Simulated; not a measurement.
# Al₃FH₅NO: one molecule under many settings

How do the results and run time of Al₃FH₅NO respond when the settings are drawn wide?

Program: an electronic-structure code, Gaussian basis. Level of theory: the settings change from run to run. These are calculated values, not measurements.

### 1 The molecule

The geometry comes from an earlier relaxation with PBE0-D4 in a triple-zeta def2 set; it is a stationary point, not always the lowest conformer.

SMILES `[NH2][AlH][AlH][O][AlH][F]`, 11 atoms, charge 0, spin multiplicity 1.

Atoms are counted from 1 here; the program's logs count them from 0.

Bond lengths: N1–Al2 1.770 Å, N1–H7 1.010 Å, N1–H8 1.008 Å, Al2–Al3 2.591 Å, Al2–H9 1.593 Å, Al3–O4 1.707 Å, Al3–H10 1.593 Å, O4–Al5 1.670 Å, Al5–F6 1.657 Å, Al5–H11 1.565 Å. Angles: Al2–N1–H7 124.4°, Al2–N1–H8 125.3°, H7–N1–H8 110.4°, N1–Al2–Al3 113.3°, N1–Al2–H9 116.6°, Al3–Al2–H9 130.0°, Al2–Al3–O4 113.6°, Al2–Al3–H10 131.4°, O4–Al3–H10 115.0°, Al3–O4–Al5 151.3°, O4–Al5–F6 118.0°, O4–Al5–H11 124.4°, F6–Al5–H11 117.6°.

### 2 B97/aug-cc-pVDZ

Options: finite nuclei, the search for lower states set to light.

File in.yaml:

```yaml
crystal:
  periodic: [false, false, false]
  atoms:
    - {symbol: N, position_ang: [-1.696848, 1.167989, 0.061854]}
    - {symbol: Al, position_ang: [-1.202116, 0.548518, -1.520438]}
    - {symbol: Al, position_ang: [0.941199, -0.904631, -1.429228]}
    - {symbol: O, position_ang: [1.591856, -1.065523, 0.140268]}
    - {symbol: Al, position_ang: [1.559922, -0.745550, 1.778522]}
    - {symbol: F, position_ang: [0.326807, 0.193936, 2.363454]}
    - {symbol: H, position_ang: [-1.205349, 0.984873, 0.925307]}
    - {symbol: H, position_ang: [-2.502421, 1.749263, 0.233465]}
    - {symbol: H, position_ang: [-2.114284, 0.951886, -2.762314]}
    - {symbol: H, position_ang: [1.748740, -1.664265, -2.573651]}
    - {symbol: H, position_ang: [2.617691, -1.273496, 2.803460]}
basis:
  gaussian: {orbitals: aug-cc-pVDZ, nuclear_model: gaussian}
hamiltonian: {xc: {name: B97}}
scf: {lower_state_search: light}
output: {forces: true}
```

Run with:

```sh
$ dft run in.yaml --threads 4 --pin off --events-out ev --progress --plain --max-ram 10444MiB
```

Output:

```text
Functional definition: B97
  name "B97"
  cite "Becke, J. Chem. Phys. 107, 8554 (1997) doi:10.1063/1.475007"
  parameter cx = 0.1943
  parameter cx0 = 0.8094
  parameter cx1 = 0.5073
  parameter cx2 = 0.7481
  parameter css0 = 0.1737
  parameter css1 = 2.3487
  parameter css2 = -2.4868
  parameter cos0 = 0.9454
  parameter cos1 = 0.7471
  parameter cos2 = -4.5961
  exchange = spin_sum(e_x_unif_s*poly(b97_u_x, cx0, cx1, cx2)) + cx*exact_x
  correlation = spin_sum(e_c_pw_same_spin*poly(b97_u_same, css0, css1, css2))
      + integral(e_c_pw_opposite_spin*poly(b97_u_opposite, cos0, cos1, cos2))
1892 factors; integrals over basis functions are off by at most 9.5e-4 eV
mean field evaluation 1: about -26108.3226 eV, gradient 1.0e2 eV
mean field evaluation 2: about -26017.9337 eV, gradient 2.0e2 eV
mean field evaluation 4: about -26126.5967 eV, gradient 2.1e1 eV
mean field evaluation 8: about -26127.2894 eV, gradient 4.7e-1 eV
mean field evaluation 16: about -26127.3350 eV, gradient 4.1e-5 eV
mean field -26127.33502291 eV, -960.1618523481 hartree, gradient 4.3e-5 eV, S^2 0.000000; 0 other end points of the search recorded, 0 dependent functions left out
the calculation of the forces begins
reference -26127.33508223 eV, -960.1618545281 hartree; 34, 34 occupied and 161, 161 virtual orbitals, 1892 factors
Total energy: -26127.33508223 eV, -960.1618545281 hartree
Atom 0 at    -1.696848     1.167989     0.061854 Å, force    -0.147581     0.178433     0.433999 eV/Å
Atom 1 at    -1.202116     0.548518    -1.520438 Å, force     0.229331    -0.284691    -0.700623 eV/Å
Atom 2 at     0.941199    -0.904631    -1.429228 Å, force    -0.480746     0.161682    -0.944264 eV/Å
Atom 3 at     1.591856    -1.065523     0.140268 Å, force     0.547160    -0.402261    -0.149872 eV/Å
Atom 4 at     1.559922    -0.745550     1.778522 Å, force     0.627755    -0.289245     0.744862 eV/Å
Atom 5 at     0.326807     0.193936     2.363454 Å, force    -0.731727     0.565139     0.388008 eV/Å
Atom 6 at    -1.205349     0.984873     0.925307 Å, force     0.109022    -0.034791     0.226457 eV/Å
Atom 7 at    -2.502421     1.749263     0.233465 Å, force    -0.224459     0.166014     0.066154 eV/Å
Atom 8 at    -2.114284     0.951886    -2.762314 Å, force    -0.057187     0.028049    -0.067048 eV/Å
Atom 9 at     1.748740    -1.664265    -2.573651 Å, force     0.060693    -0.054820    -0.065235 eV/Å
Atom 10 at     2.617691    -1.273496     2.803460 Å, force     0.067740    -0.033508     0.067563 eV/Å
Dipole moment:     0.077517    -0.036125     0.090454 e Å
```

Wall time 9.5 s (4 threads of Intel Xeon Platinum 8259CL at 2.50GHz, shared host); peak memory 0.78 GiB.

Largest force 1.072 eV/Å, dipole 0.60 D.

### 3 CAM-B3LYP/ANO-RCC-VTZP

This run has D3(BJ) dispersion, the search for lower states set to full.

Edit in.yaml of step 2 so:

```diff
@@ -15,5 +15,4 @@
 basis:
-  gaussian: {orbitals: aug-cc-pVDZ, nuclear_model: gaussian}
-hamiltonian: {xc: {name: B97}}
-scf: {lower_state_search: light}
-output: {forces: true}
+  gaussian: {orbitals: ANO-RCC-VTZP}
+hamiltonian: {xc: {name: CAM-B3LYP}, dispersion: d3bj}
+scf: {lower_state_search: full}
```

Launched as before.

Output:

```text
Functional definition: CAM-B3LYP
  name "CAM-B3LYP"
  cite "Yanai, Tew & Handy, Chem. Phys. Lett. 393, 51 (2004) doi:10.1016/j.cplett.2004.06.011"
  cite "Iikura, Tsuneda, Yanai & Hirao, J. Chem. Phys. 115, 3540 (2001) doi:10.1063/1.1383587"
  cite "Becke, Phys. Rev. A 38, 3098 (1988) doi:10.1103/PhysRevA.38.3098"
  cite "Lee, Yang & Parr, Phys. Rev. B 37, 785 (1988) doi:10.1103/PhysRevB.37.785"
  cite "Vosko, Wilk & Nusair, Can. J. Phys. 58, 1200 (1980) doi:10.1139/p80-159"
  parameter alpha = 0.19
  parameter beta = 0.46
  parameter omega = 0.33/bohr
  parameter ac = 0.81
  # Exact exchange under (alpha + beta erf(omega r))/r, Becke's under what is left of 1/r.
  exchange = (1 - alpha - beta)*b88_x + beta*b88_x_sr(omega) + alpha*exact_x + beta*exact_x_lr(omega)
  correlation = (1 - ac)*vwn5_c + ac*lyp_c
2101 factors; their error is unknown
571 factors; integrals over basis functions are off by at most 1.4e-5 eV
mean field evaluation 1: about -26159.9011 eV, gradient 9.5e1 eV
mean field evaluation 2: about -26131.9046 eV, gradient 1.5e2 eV
mean field evaluation 4: about -26175.1163 eV, gradient 9.8e0 eV
mean field evaluation 8: about -26175.2486 eV, gradient 1.7e-1 eV
mean field evaluation 16: about -26175.2475 eV, gradient 7.7e-5 eV
mean field -26175.24748097 eV, -961.9226027057 hartree, gradient 7.7e-5 eV, S^2 0.000000; 0 other end points of the search recorded, 0 dependent functions left out
reference -26175.24766352 eV, -961.9226094144 hartree; 34, 34 occupied and 228, 228 virtual orbitals, 2101 factors
Total energy: -26175.46605129 eV, -961.9306350167 hartree
Relativity: scalar
```

Run time: 14 s. Hardware: 4 threads of Intel Xeon Platinum 8259CL at 2.50GHz, shared host; peak memory 1.1 GiB.

### 4 BHLYP/aug-cc-pVTZ

Edit in.yaml of step 3 so:

```diff
@@ -15,4 +15,4 @@
 basis:
-  gaussian: {orbitals: ANO-RCC-VTZP}
-hamiltonian: {xc: {name: CAM-B3LYP}, dispersion: d3bj}
-scf: {lower_state_search: full}
+  gaussian: {orbitals: aug-cc-pVTZ}
+hamiltonian: {xc: {name: BHLYP}}
+output: {forces: true}
```

Same command.

Output:

```text
Functional definition: BHLYP
  name "BHLYP"
  cite "Becke, J. Chem. Phys. 98, 1372 (1993) doi:10.1063/1.464304"
  cite "Becke, Phys. Rev. A 38, 3098 (1988) doi:10.1103/PhysRevA.38.3098"
  cite "Lee, Yang & Parr, Phys. Rev. B 37, 785 (1988) doi:10.1103/PhysRevB.37.785"
  parameter a = 0.5
  exchange = (1 - a)*b88_x + a*exact_x
  correlation = lyp_c
2112 factors; their error is unknown
mean field evaluation 1: about -26118.2100 eV, gradient 9.1e1 eV
mean field evaluation 2: about -26097.3356 eV, gradient 1.3e2 eV
mean field evaluation 4: about -26132.5362 eV, gradient 8.1e0 eV
mean field evaluation 8: about -26132.6220 eV, gradient 1.3e-1 eV
mean field evaluation 16: about -26132.7533 eV, gradient 1.0e-4 eV
mean field -26132.75327504 eV, -960.3609694413 hartree, gradient 4.4e-5 eV, S^2 0.000000; 0 other end points of the search recorded, 0 dependent functions left out
the calculation of the forces begins
reference -26132.75353165 eV, -960.3609788715 hartree; 34, 34 occupied and 369, 369 virtual orbitals, 2112 factors
Total energy: -26132.75353165 eV, -960.3609788715 hartree
Atom 0 at    -1.696848     1.167989     0.061854 Å, force    -0.095008     0.116085     0.285718 eV/Å
Atom 1 at    -1.202116     0.548518    -1.520438 Å, force    -0.109953     0.060256    -0.062288 eV/Å
Atom 2 at     0.941199    -0.904631    -1.429228 Å, force     0.153182    -0.104264    -0.019597 eV/Å
Atom 3 at     1.591856    -1.065523     0.140268 Å, force    -0.129015     0.097845     0.051260 eV/Å
Atom 4 at     1.559922    -0.745550     1.778522 Å, force     0.134900    -0.087948     0.028072 eV/Å
Atom 5 at     0.326807     0.193936     2.363454 Å, force     0.078286    -0.063173    -0.059449 eV/Å
Atom 6 at    -1.205349     0.984873     0.925307 Å, force    -0.226986     0.096862    -0.326804 eV/Å
Atom 7 at    -2.502421     1.749263     0.233465 Å, force     0.322566    -0.226518    -0.037831 eV/Å
Atom 8 at    -2.114284     0.951886    -2.762314 Å, force     0.106376    -0.048110     0.133473 eV/Å
Atom 9 at     1.748740    -1.664265    -2.573651 Å, force    -0.099440     0.088412     0.120925 eV/Å
Atom 10 at     2.617691    -1.273496     2.803460 Å, force    -0.134907     0.070555    -0.113479 eV/Å
Dipole moment:     0.085875    -0.048838     0.050912 e Å
```

Run time: 17 s. Hardware: 4 threads of Intel Xeon Platinum 8259CL at 2.50GHz, shared host; peak memory 2.3 GiB.

Largest force 0.410 eV/Å, dipole 0.53 D.

### 5 SVWN5/6-31G*

Options: unrestricted orbitals, atoms shaken by 0.15 Å.

File in.yaml:

```yaml
crystal:
  periodic: [false, false, false]
  atoms:
    - {symbol: N, position_ang: [-1.982069, 1.038405, 0.020213]}
    - {symbol: Al, position_ang: [-1.330418, 0.736617, -1.545224]}
    - {symbol: Al, position_ang: [0.520382, -0.908644, -1.631137]}
    - {symbol: O, position_ang: [1.506736, -1.149013, 0.165551]}
    - {symbol: Al, position_ang: [1.686014, -0.598656, 1.920696]}
    - {symbol: F, position_ang: [0.422459, 0.132533, 2.491988]}
    - {symbol: H, position_ang: [-1.125988, 0.982783, 0.760149]}
    - {symbol: H, position_ang: [-2.671366, 1.574225, 0.112769]}
    - {symbol: H, position_ang: [-2.332436, 0.978610, -3.061667]}
    - {symbol: H, position_ang: [1.800314, -1.635050, -2.508785]}
    - {symbol: H, position_ang: [2.380043, -1.191934, 2.844442]}
basis:
  gaussian: {orbitals: "6-31G*"}
magnetization: {spin_polarized: true, initial_magnetization: 0}
hamiltonian: {xc: {name: SVWN5}}
```

The command is unchanged.

Output:

```text
Functional definition: SVWN5
  name "SVWN5"
  cite "Dirac, Proc. Camb. Phil. Soc. 26, 376 (1930) doi:10.1017/S0305004100016108"
  cite "Slater, Phys. Rev. 81, 385 (1951) doi:10.1103/PhysRev.81.385"
  cite "Vosko, Wilk & Nusair, Can. J. Phys. 58, 1200 (1980) doi:10.1139/p80-159"
  exchange = slater_x
  correlation = vwn5_c
1279 factors; their error is unknown
mean field evaluation 1: about -25975.0583 eV, gradient 7.2e1 eV
mean field evaluation 2: about -25746.1272 eV, gradient 1.7e2 eV
mean field evaluation 4: about -25994.0777 eV, gradient 1.7e1 eV
mean field evaluation 8: about -25995.5195 eV, gradient 5.5e-1 eV
mean field evaluation 16: about -25995.4806 eV, gradient 2.1e-3 eV
mean field -25995.48058968 eV, -955.3162913012 hartree, gradient 8.5e-5 eV, S^2 0.000000; 0 other end points of the search recorded, 0 dependent functions left out
reference -25995.48064970 eV, -955.3162935068 hartree; 34, 34 occupied and 78, 78 virtual orbitals, 1279 factors
Total energy: -25995.48064970 eV, -955.3162935068 hartree
```

Wall time 1.1 s (4 threads of Intel Xeon Platinum 8259CL at 2.50GHz, shared host).

⟨S²⟩ 0.000.

### 6 B2GP-PLYP/cc-pVTZ

This run has coordinates scaled by 1.05, a point charge of 0.50 e beside it.

File in.yaml:

```yaml
crystal:
  periodic: [false, false, false]
  atoms:
    - {symbol: N, position_ang: [-1.781691, 1.226389, 0.064947]}
    - {symbol: Al, position_ang: [-1.262221, 0.575944, -1.596460]}
    - {symbol: Al, position_ang: [0.988259, -0.949862, -1.500689]}
    - {symbol: O, position_ang: [1.671449, -1.118799, 0.147281]}
    - {symbol: Al, position_ang: [1.637918, -0.782828, 1.867448]}
    - {symbol: F, position_ang: [0.343147, 0.203633, 2.481627]}
    - {symbol: H, position_ang: [-1.265616, 1.034116, 0.971573]}
    - {symbol: H, position_ang: [-2.627542, 1.836727, 0.245138]}
    - {symbol: H, position_ang: [-2.219998, 0.999481, -2.900430]}
    - {symbol: H, position_ang: [1.836177, -1.747479, -2.702333]}
    - {symbol: H, position_ang: [2.748576, -1.337171, 2.943633]}
basis:
  gaussian: {orbitals: cc-pVTZ, point_charges: [{charge: 0.50, position_ang: [5.357, -0.865, 0.461]}]}
hamiltonian: {xc: {name: B2GP-PLYP}}
output: {forces: true}
```

Same command.

Output:

```text
Functional definition: B2GP-PLYP
  name "B2GP-PLYP"
  cite "Karton, Tarnopolsky, Lamère, Schatz & Martin, J. Phys. Chem. A 112, 12868 (2008) doi:10.1021/jp801805p"
  cite "Becke, Phys. Rev. A 38, 3098 (1988) doi:10.1103/PhysRevA.38.3098"
  cite "Lee, Yang & Parr, Phys. Rev. B 37, 785 (1988) doi:10.1103/PhysRevB.37.785"
  parameter a = 0.65
  parameter c = 0.36
  exchange = (1 - a)*b88_x + a*exact_x
  correlation = (1 - c)*lyp_c + c*(mp2_os + mp2_ss)
1587 factors; integrals over basis functions are off by at most 1.0e-3 eV
mean field evaluation 1: about -26095.2113 eV, gradient 7.7e1 eV
mean field evaluation 2: about -26095.3159 eV, gradient 7.7e1 eV
mean field evaluation 4: about -26106.2123 eV, gradient 8.3e0 eV
mean field evaluation 8: about -26106.3753 eV, gradient 4.7e-1 eV
mean field evaluation 16: about -26106.3764 eV, gradient 2.0e-4 eV
mean field -26106.37643377 eV, -959.3916384036 hartree, gradient 5.7e-6 eV, S^2 0.000000; 0 other end points of the search recorded, 0 dependent functions left out
18 core orbitals not correlated: weight in the atoms' cores, before any rotation towards them, 1.000 or more for the frozen orbitals, at most 0.000 for the correlated occupied ones
reference -26106.37660038 eV, -959.3916445265 hartree; 16, 16 occupied and 228, 228 virtual orbitals, 1587 factors
second order -29.55816284 eV of doubles, -0.00000000 eV of singles
the calculation of the forces begins
Total energy: -26117.01753900 eV, -959.7826918081 hartree
Atom 0 at    -1.781691     1.226389     0.064947 Å, force    -0.028856     0.123811     0.468069 eV/Å
Atom 1 at    -1.262221     0.575944    -1.596460 Å, force    -0.628509     0.561118     0.815954 eV/Å
Atom 2 at     0.988259    -0.949862    -1.500689 Å, force     0.170065    -0.133629     0.514488 eV/Å
Atom 3 at     1.671449    -1.118799     0.147281 Å, force    -0.104386     0.460330     0.608672 eV/Å
Atom 4 at     1.637918    -0.782828     1.867448 Å, force    -1.041851     0.312634    -0.474545 eV/Å
Atom 5 at     0.343147     0.203633     2.481627 Å, force     1.418487    -1.048074    -0.676496 eV/Å
Atom 6 at    -1.265616     1.034116     0.971573 Å, force    -1.031227     0.388735    -1.731483 eV/Å
Atom 7 at    -2.627542     1.836727     0.245138 Å, force     1.653737    -1.196076    -0.339642 eV/Å
Atom 8 at    -2.219998     0.999481    -2.900430 Å, force     0.676357    -0.309919     0.832909 eV/Å
Atom 9 at     1.836177    -1.747479    -2.702333 Å, force    -0.421886     0.489352     0.818780 eV/Å
Atom 10 at     2.748576    -1.337171     2.943633 Å, force    -0.621826     0.410060    -0.816550 eV/Å
Dipole moment:    -0.166392    -0.009063     0.008670 e Å
```

Run time: 18 s. Hardware: 4 threads of Intel Xeon Platinum 8259CL at 2.50GHz, shared host; peak memory 0.89 GiB.

Largest force 2.069 eV/Å, dipole 0.80 D.

### 7 B2GP-PLYP/def2-mTZVP

Options: charge +1, multiplicity 2, finite nuclei.

File in.yaml:

```yaml
crystal:
  periodic: [false, false, false]
  atoms:
    - {symbol: N, position_ang: [-1.696848, 1.167989, 0.061854]}
    - {symbol: Al, position_ang: [-1.202116, 0.548518, -1.520438]}
    - {symbol: Al, position_ang: [0.941199, -0.904631, -1.429228]}
    - {symbol: O, position_ang: [1.591856, -1.065523, 0.140268]}
    - {symbol: Al, position_ang: [1.559922, -0.745550, 1.778522]}
    - {symbol: F, position_ang: [0.326807, 0.193936, 2.363454]}
    - {symbol: H, position_ang: [-1.205349, 0.984873, 0.925307]}
    - {symbol: H, position_ang: [-2.502421, 1.749263, 0.233465]}
    - {symbol: H, position_ang: [-2.114284, 0.951886, -2.762314]}
    - {symbol: H, position_ang: [1.748740, -1.664265, -2.573651]}
    - {symbol: H, position_ang: [2.617691, -1.273496, 2.803460]}
basis:
  gaussian: {orbitals: def2-mTZVP, nuclear_model: gaussian}
total_charge: 1
magnetization: {spin_polarized: true, initial_magnetization: 1}
hamiltonian: {xc: {name: B2GP-PLYP}}
```

Launched as before.

Output:

```text
Functional definition: B2GP-PLYP
  name "B2GP-PLYP"
  cite "Karton, Tarnopolsky, Lamère, Schatz & Martin, J. Phys. Chem. A 112, 12868 (2008) doi:10.1021/jp801805p"
  cite "Becke, Phys. Rev. A 38, 3098 (1988) doi:10.1103/PhysRevA.38.3098"
  cite "Lee, Yang & Parr, Phys. Rev. B 37, 785 (1988) doi:10.1103/PhysRevB.37.785"
  parameter a = 0.65
  parameter c = 0.36
  exchange = (1 - a)*b88_x + a*exact_x
  correlation = (1 - c)*lyp_c + c*(mp2_os + mp2_ss)
1270 factors; integrals over basis functions are off by at most 1.2e-3 eV
mean field evaluation 1: about -26077.8630 eV, gradient 7.5e1 eV
mean field evaluation 2: about -26077.9238 eV, gradient 7.5e1 eV
mean field evaluation 4: about -26096.4673 eV, gradient 1.5e1 eV
mean field evaluation 8: about -26097.8083 eV, gradient 1.0e0 eV
mean field evaluation 16: about -26097.8264 eV, gradient 1.1e-2 eV
mean field evaluation 32: about -26097.5735 eV, gradient 1.2e0 eV
mean field evaluation 64: about -26070.1269 eV, gradient 4.5e1 eV
mean field -26097.82643007 eV, -959.0774315630 hartree, gradient 8.6e-6 eV, S^2 0.773496; 4 other end points of the search recorded, 0 dependent functions left out
18 core orbitals not correlated: weight in the atoms' cores, before any rotation towards them, 1.000 or more for the frozen orbitals, at most 0.000 for the correlated occupied ones
reference -26097.82658819 eV, -959.0774373737 hartree; 16, 15 occupied and 109, 110 virtual orbitals, 1270 factors
second order -22.87724981 eV of doubles, -0.00000000 eV of singles
Total energy: -26106.06239812 eV, -959.3800978062 hartree
```

Run time: 16 s. Hardware: 4 threads of Intel Xeon Platinum 8259CL at 2.50GHz, shared host; peak memory 0.7 GiB.

⟨S²⟩ 0.773.

### 8 PBEsol/def2-SVP

Set apart from the defaults: multiplicity 3, high accuracy.

Edit in.yaml of step 7 so:

```diff
@@ -15,5 +15,6 @@
 basis:
-  gaussian: {orbitals: def2-mTZVP, nuclear_model: gaussian}
-total_charge: 1
-magnetization: {spin_polarized: true, initial_magnetization: 1}
-hamiltonian: {xc: {name: B2GP-PLYP}}
+  gaussian: {orbitals: def2-SVP}
+magnetization: {spin_polarized: true, initial_magnetization: 2}
+hamiltonian: {xc: {name: PBEsol}}
+accuracy: high
+output: {forces: true}
```

Same command.

Output:

```text
Functional definition: PBEsol
  name "PBEsol"
  cite "Perdew et al., Phys. Rev. Lett. 100, 136406 (2008) doi:10.1103/PhysRevLett.100.136406"
  cite "Perdew, Burke & Ernzerhof, Phys. Rev. Lett. 77, 3865 (1996) doi:10.1103/PhysRevLett.77.3865"
  parent pbesol
  exchange = pbesol_x
  correlation = pbesol_c
2590 factors; integrals over basis functions are off by at most 1.6e-8 eV
mean field evaluation 1: about -26021.2713 eV, gradient 6.8e1 eV
mean field evaluation 2: about -25869.4844 eV, gradient 1.6e2 eV
mean field evaluation 4: about -26035.6813 eV, gradient 3.0e1 eV
mean field evaluation 8: about -26039.2958 eV, gradient 1.4e0 eV
mean field evaluation 16: about -26039.3020 eV, gradient 3.7e-3 eV
mean field evaluation 32: about -26037.2640 eV, gradient 4.7e0 eV
mean field -26039.30198018 eV, -956.9266976986 hartree, gradient 6.1e-8 eV, S^2 2.001857; 4 other end points of the search recorded, 0 dependent functions left out
the calculation of the forces begins
reference -26039.30198497 eV, -956.9266978747 hartree; 35, 33 occupied and 86, 88 virtual orbitals, 2590 factors
Total energy: -26039.30198497 eV, -956.9266978747 hartree
Atom 0 at    -1.696848     1.167989     0.061854 Å, force     0.440515    -0.343936    -0.257621 eV/Å
Atom 1 at    -1.202116     0.548518    -1.520438 Å, force    -0.168908     0.120175     0.023617 eV/Å
Atom 2 at     0.941199    -0.904631    -1.429228 Å, force    -0.037334    -0.084103    -0.582865 eV/Å
Atom 3 at     1.591856    -1.065523     0.140268 Å, force     0.036187    -0.050682    -0.149746 eV/Å
Atom 4 at     1.559922    -0.745550     1.778522 Å, force     0.409985    -0.166323     0.616253 eV/Å
Atom 5 at     0.326807     0.193936     2.363454 Å, force    -0.612773     0.447218     0.173708 eV/Å
Atom 6 at    -1.205349     0.984873     0.925307 Å, force     0.396621    -0.136359     0.760291 eV/Å
Atom 7 at    -2.502421     1.749263     0.233465 Å, force    -0.633425     0.431402     0.002502 eV/Å
Atom 8 at    -2.114284     0.951886    -2.762314 Å, force     0.173631    -0.184692    -0.370341 eV/Å
Atom 9 at     1.748740    -1.664265    -2.573651 Å, force    -0.163844     0.052374    -0.340623 eV/Å
Atom 10 at     2.617691    -1.273496     2.803460 Å, force     0.159345    -0.085073     0.124825 eV/Å
Dipole moment:    -0.045208     0.057893     0.143476 e Å
```

Run time: 11 s. Hardware: 4 threads of Intel Xeon Platinum 8259CL at 2.50GHz, shared host.

Largest force 0.868 eV/Å, dipole 0.77 D, ⟨S²⟩ 2.002.

(Continued in part 2 of 2.)
